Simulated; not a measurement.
# MoS2: a line through a two-coordinate scan


Computed with an electronic-structure code (DFT PBE+D3(BJ), scalar-relativistic, plane waves, PAW, unless a step's input says otherwise).

72 further runs of the same task are left out: 72 set aside as unsound or not needed.

### 1 The starting structure

The structure is hexagonal, space group P6_3/mmc (No. 194). The conventional cell has a = 3.149 Å, b = 3.149 Å, c = 12.096 Å, α = 90.00°, β = 90.00°, γ = 120.00°. Around Mo (site symmetry -6m2) lie 6 S at 2.40 Å. S (site symmetry 3m) has 3 Mo at 2.40 Å as nearest neighbours.

Coordinates:

```xyz
6
Lattice="3.1493 0.0000 0.0000 -1.5747 2.7274 0.0000 0.0000 0.0000 12.0958" Properties=species:S:1:pos:R:3 pbc="T T T"
Mo    1.5747    0.9091    3.0257
Mo    0.0000    1.8183    9.0701
S     0.0000    1.8183    4.5915
S     1.5747    0.9091   10.6360
S     0.0000    1.8183    1.4598
S     1.5747    0.9091    7.5042
```

It goes back to an entry of the Materials Project, which need not be the stable form.

This cell was relaxed beforehand with the same method: volume 17.32 Å³/atom, gap on the mesh 0.79 eV.

### 2 What is varied

The energy is mapped over the lattice constants a and c of the conventional cell.

- lattice constant a (and b): 11 values from 2.992 to 3.307 Å
- lattice constant c: 11 values from 11.007 to 13.184 Å

Nothing else is relaxed (fractional coordinates fixed). Energies count from the relaxed crystal. Points are written as (first, second).

### 3 The run at (3.212 Å, 11.007 Å)

input.yaml

```yaml
crystal:
  lattice:
    - [3.2123, 0.0, 0.0]
    - [-1.60615, 2.7819334046, 0.0]
    - [0.0, 0.0, 11.0072]
  atoms:
    - { symbol: Mo, position: [0.6666666667, 0.3333333333, 0.2501439769] }
    - { symbol: Mo, position: [0.3333333333, 0.6666666667, 0.7498560231] }
    - { symbol: S, position: [0.3333333333, 0.6666666667, 0.3795985159] }
    - { symbol: S, position: [0.6666666667, 0.3333333333, 0.8793132861] }
    - { symbol: S, position: [0.3333333333, 0.6666666667, 0.1206867139] }
    - { symbol: S, position: [0.6666666667, 0.3333333333, 0.6204014841] }
basis:
  ecutwfc: 420
kpoints:
  mp_grid: { grid: [12, 12, 4] }
hamiltonian:
  xc: pbe
  pseudopotentials: { kind: paw, paw: { folder: soft_1 } }
  dispersion: d3bj
scf:
  occupations: { method: gaussian, width: 0.05 }
output:
  forces: true
  stress: true
  eigenvalues: true
```

Command:

```console
> dft run input.yaml --threads 4 --pin off --max-ram 8192MiB --backend cpu --events-out ev --progress --plain --runs-dir out
```

Output, shortened:

```text
Warning: RAYON_NUM_THREADS=4 ignored (pool sized by the plan → 4); use --threads N
[...]
Pseudopotentials: kind: paw
Pseudopotential: Mo, paw, valence charge 14, recommended cutoff 420 eV (normal), <dir>
Pseudopotential: S, paw, valence charge 6, recommended cutoff 420 eV (normal), <dir>
Functional definition: PBE
[...]
Crystal: 6 atoms, lattice volume = 98.365 Å³
Basis set: ecut = 420 eV, 1981 PW (Γ), exchange–correlation on 48×48×150 points (8 copies of the dense FFT grid, shifted against one another)
Bands: 32, of which v1, the nominal top of the filled ones, is band 26 counted from 1 (25 counted from 0)
Symmetry: 12 space group operations
Space group: P-3m1 (ITA 164), of the structure as read, at distance tolerance 4.6e-5 Å
k-points: 69 of 576
[...]
SCF iter   1: F=—  HF=-13528.828953 eV  |F-HF|=—  |Δ(HF+E_count)|=         —  Δρ=6.52e-2  dr2=4.93e0  ethr=3.10e-3  ⟨swp⟩=8.5  Hψ=11590  notcnv=0
[...]
SCF iter   8: F=-13527.428014 eV  HF=-13527.428014 eV  |F-HF|=1.89e-8  |Δ(HF+E_count)|=   3.74e-6  Δρ=7.26e-6  dr2=8.83e-8  ethr=1.92e-10  ⟨swp⟩=11.1  Hψ=13399  notcnv=0
[...]
SCF converged after 8 iterations
Free energy (F): -13527.428014 eV
[...]
E sigma→0 (E₀):  -13527.427408 eV
Entropy (-TS):   -0.001214 eV (-0.202 meV/atom)
Fermi energy:    12.771326 eV
[...]
--- Forces (eV/Å), atoms counted from 1 ---
  atom   1  Mo     0.00000000    -0.00000000    -0.00222922
  atom   2  Mo     0.00000000     0.00000000     0.00222922
  atom   3  S      0.00000000    -0.00000000     2.32664872
  atom   4  S      0.00000000     0.00000000     2.33423213
  atom   5  S     -0.00000000    -0.00000000    -2.33423213
  atom   6  S      0.00000000     0.00000000    -2.32664872
[...]
--- Stress (GPa, compression-positive) ---
        3.719933       0.000000       0.000000
        0.000000       3.719933      -0.000000
        0.000000      -0.000000      26.930926
  P = ⅓ Tr σ = 11.4569 GPa (114.569 kbar)
--- Band table (eV; the first three rows and the last of 69) ---
[...]
```

Wall time 3.6 s (4 threads of Arm Neoverse V1, shared host); peak memory 0.48 GiB.

That is 123 meV/atom from the zero.

### 4 The run at (3.212 Å, 11.225 Å)

input.yaml: that of step 3 with these lines changed.

```diff
@@ -4,3 +4,3 @@
     - [-1.60615, 2.7819334046, 0.0]
-    - [0.0, 0.0, 11.0072]
+    - [0.0, 0.0, 11.2249]
   atoms:
```

Command:

```console
> dft run input.yaml --threads 4 --pin off --max-ram 8192MiB --backend cpu --events-out ev --progress --plain --runs-dir out
```

Output, shortened:

```text
[...]
SCF converged after 8 iterations
Free energy (F): -13527.712040 eV
[...]
E sigma→0 (E₀):  -13527.711682 eV
Entropy (-TS):   -0.000717 eV (-0.119 meV/atom)
Fermi energy:    12.525001 eV
[...]
--- Forces (eV/Å), atoms counted from 1 ---
  atom   1  Mo     0.00000000     0.00000000    -0.00157824
  atom   2  Mo    -0.00000000    -0.00000000     0.00157824
  atom   3  S      0.00000000     0.00000000     1.73435697
  atom   4  S      0.00000000    -0.00000000     1.74083263
  atom   5  S     -0.00000000     0.00000000    -1.74083263
  atom   6  S      0.00000000    -0.00000000    -1.73435697
[...]
--- Stress (GPa, compression-positive) ---
        1.116086      -0.000000      -0.000000
        0.000000       1.116086       0.000000
        0.000000       0.000000      19.884953
  P = ⅓ Tr σ = 7.3724 GPa (73.724 kbar)
--- Band table (eV; the first three rows and the last of 69) ---
[...]
```

It took 3.5 s on 4 threads of Arm Neoverse V1, shared host; peak memory 0.49 GiB.

Energy on the map's scale: 76 meV/atom.

### 5 Point (3.212 Å, 11.443 Å)

input.yaml: that of step 4 with these lines changed.

```diff
@@ -4,3 +4,3 @@
     - [-1.60615, 2.7819334046, 0.0]
-    - [0.0, 0.0, 11.2249]
+    - [0.0, 0.0, 11.4426]
   atoms:
@@ -26 +26,5 @@
   eigenvalues: true
+  write_density: true
+  write_potential: true
+  elf: true
+  volumetric_format: npy
```

Command:

```console
> dft run input.yaml --threads 4 --pin off --max-ram 8192MiB --backend cpu --events-out ev --progress --plain --runs-dir out
```

Output, shortened:

```text
Warning: RAYON_NUM_THREADS=4 ignored (pool sized by the plan → 4); use --threads N
[...]
[... 4 set-up lines as earlier in the session ...]
[...]
Crystal: 6 atoms, lattice volume = 102.256 Å³
Basis set: ecut = 420 eV, 2031 PW (Γ), exchange–correlation on 48×48×160 points (8 copies of the dense FFT grid, shifted against one another)
Bands: 32, of which v1, the nominal top of the filled ones, is band 26 counted from 1 (25 counted from 0)
[... 1 set-up line as earlier in the session ...]
Space group: P-3m1 (ITA 164), of the structure as read, at distance tolerance 4.7e-5 Å
k-points: 69 of 576
[...]
SCF iter   1: F=—  HF=-13529.357916 eV  |F-HF|=—  |Δ(HF+E_count)|=         —  Δρ=6.40e-2  dr2=5.06e0  ethr=3.10e-3  ⟨swp⟩=8.6  Hψ=11434  notcnv=0
[...]
SCF iter   8: F=-13527.913892 eV  HF=-13527.913892 eV  |F-HF|=3.45e-8  |Δ(HF+E_count)|=   2.04e-6  Δρ=4.24e-6  dr2=1.63e-8  ethr=1.92e-10  ⟨swp⟩=17.9  Hψ=19530  notcnv=0
[...]
SCF converged after 8 iterations
Free energy (F): -13527.913892 eV
[...]
E sigma→0 (E₀):  -13527.913830 eV
Entropy (-TS):   -0.000123 eV (-0.020 meV/atom)
Fermi energy:    12.252178 eV
[...]
--- Forces (eV/Å), atoms counted from 1 ---
  atom   1  Mo    -0.00000000     0.00000000    -0.00197442
  atom   2  Mo    -0.00000000    -0.00000000     0.00197442
  atom   3  S      0.00000000     0.00000000     1.17486205
  atom   4  S      0.00000000    -0.00000000     1.17979754
  atom   5  S      0.00000000     0.00000000    -1.17979754
  atom   6  S      0.00000000    -0.00000000    -1.17486205
[...]
--- Stress (GPa, compression-positive) ---
       -1.198588       0.000000       0.000000
        0.000000      -1.198588       0.000000
       -0.000000       0.000000      13.449937
  P = ⅓ Tr σ = 3.6843 GPa (36.843 kbar)
--- Band table (eV; the first three rows and the last of 69) ---
[...]
```

It took 4.6 s on 4 threads of Arm Neoverse V1, shared host; peak memory 0.5 GiB.

Density in a lattice plane of the grid's cell (edges 3.21 and 11.44 Å, at 0.333 of the third edge), which holds Mo and S.

Ten even steps from '0' (0.05 e/Å³) to '9' (7.02 e/Å³):
```
000010
000101
000111
000000
010000
000000
000111
000101
000010
000000
000000
000000
000000
000252
000696
000252
000000
000000
000000
000000
```
Columns run along the first of these edges and rows up along the second, over one cell in 6 and 20 even steps from the bottom left corner. Atoms in the plane (fractional): Mo at (0.67, 0.25), S at (0.67, 0.88), S at (0.67, 0.62).

ELF in the same plane.

Ten even steps from '0' (0.03) to '9' (0.94):
```
404999
717717
616717
212666
142121
212666
616717
717717
404999
000252
474000
787212
676222
252575
122747
252575
676222
787212
474000
000252
```
Columns run along the first of these edges and rows up along the second, over one cell in 6 and 20 even steps from the bottom left corner. Atoms in the plane (fractional): Mo at (0.67, 0.25), S at (0.67, 0.88), S at (0.67, 0.62).

Both are smooth fields of the valence electrons: close to the nuclei they are not physical.

Outside the cores ELF peaks at 0.94 beside S, off the lines to its neighbours, 0.8 Å from S; 0.87 on the S–Mo line, 0.8 Å from S.

Energy on the map's scale: 42 meV/atom.

### 6 The run at (3.212 Å, 11.660 Å)

input.yaml: that of step 5 with these lines changed.

```diff
@@ -4,3 +4,3 @@
     - [-1.60615, 2.7819334046, 0.0]
-    - [0.0, 0.0, 11.4426]
+    - [0.0, 0.0, 11.6603]
   atoms:
@@ -26,5 +26 @@
   eigenvalues: true
-  write_density: true
-  write_potential: true
-  elf: true
-  volumetric_format: npy
```

Command:

```console
> dft run input.yaml --threads 4 --pin off --max-ram 8192MiB --backend cpu --events-out ev --progress --plain --runs-dir out
```

Output, shortened:

```text
[...]
SCF converged after 8 iterations
Free energy (F): -13528.039427 eV
[...]
E sigma→0 (E₀):  -13528.039427 eV
Fermi energy:    11.928970 eV
[...]
--- Forces (eV/Å), atoms counted from 1 ---
  atom   1  Mo    -0.00000000     0.00000000    -0.00170070
  atom   2  Mo    -0.00000000    -0.00000000     0.00170070
  atom   3  S      0.00000000     0.00000000     0.62678684
  atom   4  S      0.00000000    -0.00000000     0.63080664
  atom   5  S      0.00000000     0.00000000    -0.63080664
  atom   6  S      0.00000000    -0.00000000    -0.62678684
[...]
--- Stress (GPa, compression-positive) ---
       -3.160112       0.000000       0.000000
        0.000000      -3.160112       0.000000
        0.000000       0.000000       7.302060
  P = ⅓ Tr σ = 0.3273 GPa (3.273 kbar)
--- Band table (eV; the first three rows and the last of 69) ---
[...]
```

Run time: 3.6 s. Hardware: 4 threads of Arm Neoverse V1, shared host; peak memory 0.49 GiB.

That is 21 meV/atom from the zero.

### 7 The run at (3.212 Å, 12.096 Å)

input.yaml: that of step 6 with these lines changed.

```diff
@@ -4,3 +4,3 @@
     - [-1.60615, 2.7819334046, 0.0]
-    - [0.0, 0.0, 11.6603]
+    - [0.0, 0.0, 12.0957854159]
   atoms:
```

Command:

```console
> dft run input.yaml --threads 4 --pin off --max-ram 8192MiB --backend cpu --events-out ev --progress --plain --runs-dir out
```

Output, shortened:

```text
Warning: RAYON_NUM_THREADS=4 ignored (pool sized by the plan → 4); use --threads N
[...]
[... 4 set-up lines as earlier in the session ...]
[...]
Crystal: 6 atoms, lattice volume = 108.093 Å³
Basis set: ecut = 420 eV, 2153 PW (Γ), exchange–correlation on 48×48×162 points (8 copies of the dense FFT grid, shifted against one another)
Bands: 32, of which v1, the nominal top of the filled ones, is band 26 counted from 1 (25 counted from 0)
[... 1 set-up line as earlier in the session ...]
Space group: P-3m1 (ITA 164), of the structure as read, at distance tolerance 4.8e-5 Å
k-points: 69 of 576
[...]
SCF iter   1: F=—  HF=-13529.587282 eV  |F-HF|=—  |Δ(HF+E_count)|=         —  Δρ=6.19e-2  dr2=5.22e0  ethr=3.10e-3  ⟨swp⟩=8.5  Hψ=11397  notcnv=0
[...]
SCF iter   8: F=-13528.081278 eV  HF=-13528.081278 eV  |F-HF|=9.83e-8  |Δ(HF+E_count)|=   3.52e-6  Δρ=5.77e-6  dr2=3.88e-8  ethr=1.92e-10  ⟨swp⟩=12.7  Hψ=12045  notcnv=0
[...]
SCF converged after 8 iterations
Free energy (F): -13528.081278 eV
[...]
E sigma→0 (E₀):  -13528.081278 eV
Fermi energy:    11.261490 eV
[...]
--- Forces (eV/Å), atoms counted from 1 ---
  atom   1  Mo    -0.00000000     0.00000000    -0.00126101
  atom   2  Mo    -0.00000000    -0.00000000     0.00126101
  atom   3  S      0.00000000     0.00000000    -0.37540745
  atom   4  S      0.00000000    -0.00000000    -0.37281532
  atom   5  S     -0.00000000     0.00000000     0.37281532
  atom   6  S     -0.00000000    -0.00000000     0.37540745
[...]
--- Stress (GPa, compression-positive) ---
       -6.354916       0.000000       0.000000
        0.000000      -6.354916       0.000000
       -0.000000       0.000000      -3.543090
  P = ⅓ Tr σ = -5.4176 GPa (-54.176 kbar)
--- Band table (eV; the first three rows and the last of 69) ---
[...]
```

It took 4 s on 4 threads of Arm Neoverse V1, shared host; peak memory 0.5 GiB.

That is 14 meV/atom from the zero.

(Continued in part 2 of 2.)
